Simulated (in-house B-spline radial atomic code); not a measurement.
# Th⁵¹⁺: ionisation energy by several methods

Aim: the ionisation energy of Th⁵¹⁺ by several methods, each as the difference of two self-consistent energies (Th⁵¹⁺ and the next ion, [Kr] 4d2).

The numbers are computed with in-house B-spline radial atomic code version 1 (scalar-relativistic (X2C), several functionals, spin-polarised; spherical all-electron atom at the radial basis limit), except any that are marked as measured or tabulated.

## 1. What is computed

```
element       : thorium (Z = 90)
charge        : +51
electrons     : 39
configuration : [Kr] 4d3
nucleus       : Fermi, rms radius 5.785 fm
```

Outer shells as boxes (Hund's rule):

[Kr] 4d3
```
[Kr] core
4d [↑ ][↑ ][↑ ][  ][  ]
```

Where spins are not typed, each open shell is filled with up spins first.

## 2. RPBE, a GGA

The run's settings:

```ini
Z = 90
electrons = 39.0
configuration = [Kr] 4d3
hamiltonian = x2c
method = rpbe,pbe
spin_polarised = True
nucleus = fermi
rms_radius = 5.7848
mass_number = 232
atomic_mass = 232.038053606
speed_of_light = 137.035999084
```

Results of the run (chosen fields of its result record, rounded):

```text
{
  "status": "converged",
  "scf [iteration, energy, orbital gradient]": [
    [1, -24400.5132157, 12.5],
    [2, -24555.0150701, 2.02],
    [3, -24559.8484413, 0.828],
    [4, -24560.6586353, 0.339],
    [5, -24560.8122963, 0.0628],
    [6, -24560.8182752, 0.000471],
    [7, -24560.8182755, 5.46e-06],
    [8, -24560.8182755, 1.2e-07]
  ],
  "energy [hartree]": {"total": -24560.8182755, "kinetic": 30139.030836, "nuclear": -59224.3353077, "coulomb": 4884.53087237, "xc": -360.044676123},
  "orbitals [hartree, bohr; first row names the columns]": [
    ["name", "occ", "eps", "<r>", "<r^2>", "<1/r>", "r_max"],
    ["1s up", 1.0, -4119.6726, 0.013174, 0.00024988, 135.42, 0.0073831],
    ["1s down", 1.0, -4119.6707, 0.013174, 0.00024988, 135.42, 0.0073831],
    ["2s up", 1.0, -842.88845, 0.058193, 0.0040843, 32.319, 0.049729],
    ["2s down", 1.0, -842.71704, 0.058189, 0.0040837, 32.324, 0.049724],
    ["2p up", 3.0, -726.18052, 0.054012, 0.0035908, 24.065, 0.041578],
    ["2p down", 3.0, -726.03696, 0.054006, 0.0035901, 24.068, 0.041572],
    ["3s up", 1.0, -280.87338, 0.15042, 0.02602, 11.592, 0.14063],
    ["3s down", 1.0, -280.79352, 0.15038, 0.026002, 11.593, 0.14064],
    ["3p up", 3.0, -247.89542, 0.15302, 0.027241, 9.4245, 0.14182],
    ["3p down", 3.0, -247.80454, 0.15295, 0.027214, 9.4265, 0.14183],
    ["3d up", 5.0, -217.10021, 0.13947, 0.022649, 8.5552, 0.11579],
    ["3d down", 5.0, -216.95731, 0.13945, 0.022637, 8.5548, 0.11586],
    ["4s up", 1.0, -130.07162, 0.30414, 0.1043, 5.3823, 0.30007],
    ["4s down", 1.0, -129.63338, 0.30422, 0.10437, 5.3807, 0.29998],
    ["4p up", 3.0, -117.93565, 0.31677, 0.11382, 4.6083, 0.31298],
    ["4p down", 3.0, -117.50542, 0.31698, 0.11397, 4.6044, 0.31292],
    ["4d up", 3.0, -105.76866, 0.31551, 0.11396, 4.2247, 0.30812]
  ],
  "sum_r [bohr^k]": {"-1": 696.2429, "1": 6.536209, "2": 1.705959},
  "ionisation_energy [hartree]": 107.084609
}
```

Wall time 0.16 s (1 thread, shared host).

The run also solves the next ion with the same method; the record keeps the difference, ionisation_energy.

## 3. SCAN, a meta-GGA

Changes to the settings of step 2:

```diff
@@ -4,3 +4,3 @@
 hamiltonian = x2c
-method = rpbe,pbe
+method = scan,scan
 spin_polarised = True
```

Main fields:

```text
{
  "status": "converged",
  "iterations": 7,
  "energy [hartree]": {"total": -24560.1540014, "kinetic": 30131.6998119, "nuclear": -59216.6923487, "coulomb": 4884.22057011, "xc": -359.382034658},
  "orbitals [hartree, bohr; first row names the columns]": [
    ["name", "occ", "eps", "<r>"],
    ["1s up", 1.0, -4123.6164, 0.013177],
    ["1s down", 1.0, -4123.6075, 0.013177],
    ["2s up", 1.0, -844.786, 0.058175],
    ["2s down", 1.0, -844.63064, 0.058173],
    ["2p up", 3.0, -727.67033, 0.05401],
    ["2p down", 3.0, -727.52256, 0.054006],
    ["3s up", 1.0, -281.87239, 0.15027],
    ["3s down", 1.0, -281.78625, 0.15024],
    ["3p up", 3.0, -248.62214, 0.15292],
    ["3p down", 3.0, -248.51791, 0.15285],
    ["3d up", 5.0, -217.50852, 0.13949],
    ["3d down", 5.0, -217.34111, 0.13947],
    ["4s up", 1.0, -130.46166, 0.30436],
    ["4s down", 1.0, -129.87651, 0.30454],
    ["4p up", 3.0, -118.19433, 0.31685],
    ["4p down", 3.0, -117.62367, 0.31711],
    ["4d up", 3.0, -105.79841, 0.3157]
  ],
  "sum_r [bohr^k]": {"-1": 696.1162, "1": 6.537256, "2": 1.706575},
  "ionisation_energy [hartree]": 107.093581
}
```

Wall time 0.25 s (1 thread, shared host).

Meta-GGA runs start from a PBE run whose iterations are not counted.

## 4. OLYP, a GGA

Changes to the settings of step 3:

```diff
@@ -4,3 +4,3 @@
 hamiltonian = x2c
-method = scan,scan
+method = optx,lyp
 spin_polarised = True
```

Main fields:

```text
{
  "status": "converged",
  "iterations": 8,
  "energy [hartree]": {"total": -24564.9914096, "kinetic": 30140.3047542, "nuclear": -59227.4540959, "coulomb": 4886.45648096, "xc": -364.298548799},
  "orbitals [hartree, bohr; first row names the columns]": [
    ["name", "occ", "eps", "<r>"],
    ["1s up", 1.0, -4119.0742, 0.013177],
    ["1s down", 1.0, -4119.0703, 0.013177],
    ["2s up", 1.0, -843.2442, 0.058198],
    ["2s down", 1.0, -843.0643, 0.058193],
    ["2p up", 3.0, -726.65163, 0.054011],
    ["2p down", 3.0, -726.49958, 0.054004],
    ["3s up", 1.0, -281.09554, 0.15041],
    ["3s down", 1.0, -280.9998, 0.15035],
    ["3p up", 3.0, -248.14534, 0.15298],
    ["3p down", 3.0, -248.03686, 0.15291],
    ["3d up", 5.0, -217.39548, 0.1394],
    ["3d down", 5.0, -217.23816, 0.13936],
    ["4s up", 1.0, -130.20919, 0.30399],
    ["4s down", 1.0, -129.74657, 0.30406],
    ["4p up", 3.0, -118.07572, 0.31654],
    ["4p down", 3.0, -117.62103, 0.31672],
    ["4d up", 3.0, -105.9221, 0.31518]
  ],
  "sum_r [bohr^k]": {"-1": 696.2583, "1": 6.532401, "2": 1.703634},
  "ionisation_energy [hartree]": 107.238196
}
```

Run time: 0.16 s. Hardware: 1 thread, shared host.

## 5. PW91, a GGA

Changes to the settings of step 4:

```diff
@@ -4,3 +4,3 @@
 hamiltonian = x2c
-method = optx,lyp
+method = pw91,pw91
 spin_polarised = True
```

Main fields:

```text
{
  "status": "converged",
  "iterations": 8,
  "energy [hartree]": {"total": -24561.4497273, "kinetic": 30137.8339694, "nuclear": -59223.3136757, "coulomb": 4884.70568124, "xc": -360.675702296},
  "orbitals [hartree, bohr; first row names the columns]": [
    ["name", "occ", "eps", "<r>"],
    ["1s up", 1.0, -4119.8455, 0.013175],
    ["1s down", 1.0, -4119.8427, 0.013175],
    ["2s up", 1.0, -842.91797, 0.058195],
    ["2s down", 1.0, -842.74845, 0.058191],
    ["2p up", 3.0, -726.28955, 0.054008],
    ["2p down", 3.0, -726.14644, 0.054002],
    ["3s up", 1.0, -280.88294, 0.15044],
    ["3s down", 1.0, -280.79531, 0.1504],
    ["3p up", 3.0, -247.93011, 0.15302],
    ["3p down", 3.0, -247.83273, 0.15296],
    ["3d up", 5.0, -217.1287, 0.13947],
    ["3d down", 5.0, -216.98426, 0.13945],
    ["4s up", 1.0, -130.06581, 0.30414],
    ["4s down", 1.0, -129.63978, 0.3042],
    ["4p up", 3.0, -117.93705, 0.31678],
    ["4p down", 3.0, -117.51789, 0.31695],
    ["4d up", 3.0, -105.77613, 0.3155]
  ],
  "sum_r [bohr^k]": {"-1": 696.2185, "1": 6.536135, "2": 1.706006},
  "ionisation_energy [hartree]": 107.093198
}
```

Wall time 0.27 s (1 thread, shared host).

## 6. Results

| method | rung | total energy (hartree) | ΔSCF (eV) | −ε highest (eV) | ΔSCF less tabulated (eV) |
| --- | --- | --- | --- | --- | --- |
| RPBE | GGA | -24560.8183 | 2913.92 | 2878.11 (4d up) | -21.08 |
| OLYP | GGA | -24564.9914 | 2918.10 | 2882.29 (4d up) | -16.90 |
| PW91 | GGA | -24561.4497 | 2914.15 | 2878.32 (4d up) | -20.85 |
| SCAN | meta-GGA | -24560.1540 | 2914.16 | 2878.92 (4d up) | -20.84 |

What this shows: Tables give 2935 ± 4 eV (tabulated theoretical; NIST Atomic Spectra Database) for the ionisation energy. OLYP misses by -16.90 eV, the least, and RPBE by -21.08 eV (0.72 %), the most. All methods miss on the same side by much the same amount, which points to something that they share. Relativistic terms that these runs lack can be as large as the gaps between close methods, so the nearest may be so by luck. Spin-orbit coupling is left out. Open shells are averaged (over orientations, and over spins where the run is restricted), while tables refer to the lowest levels.

Members of this set that are not shown: 3 used exact exchange with fractional occupations of an open shell, which is unsound here.

Cost against accuracy (CPU time on one thread of a shared host; * marks runs that also wrote radial tables):

| method | CPU time | miss (eV) |
| --- | --- | --- |
| RPBE | 0.16 s | -21.08 |
| OLYP | 0.16 s | -16.90 |
| SCAN | 0.25 s | -20.84 |
| PW91 | 0.27 s | -20.85 |
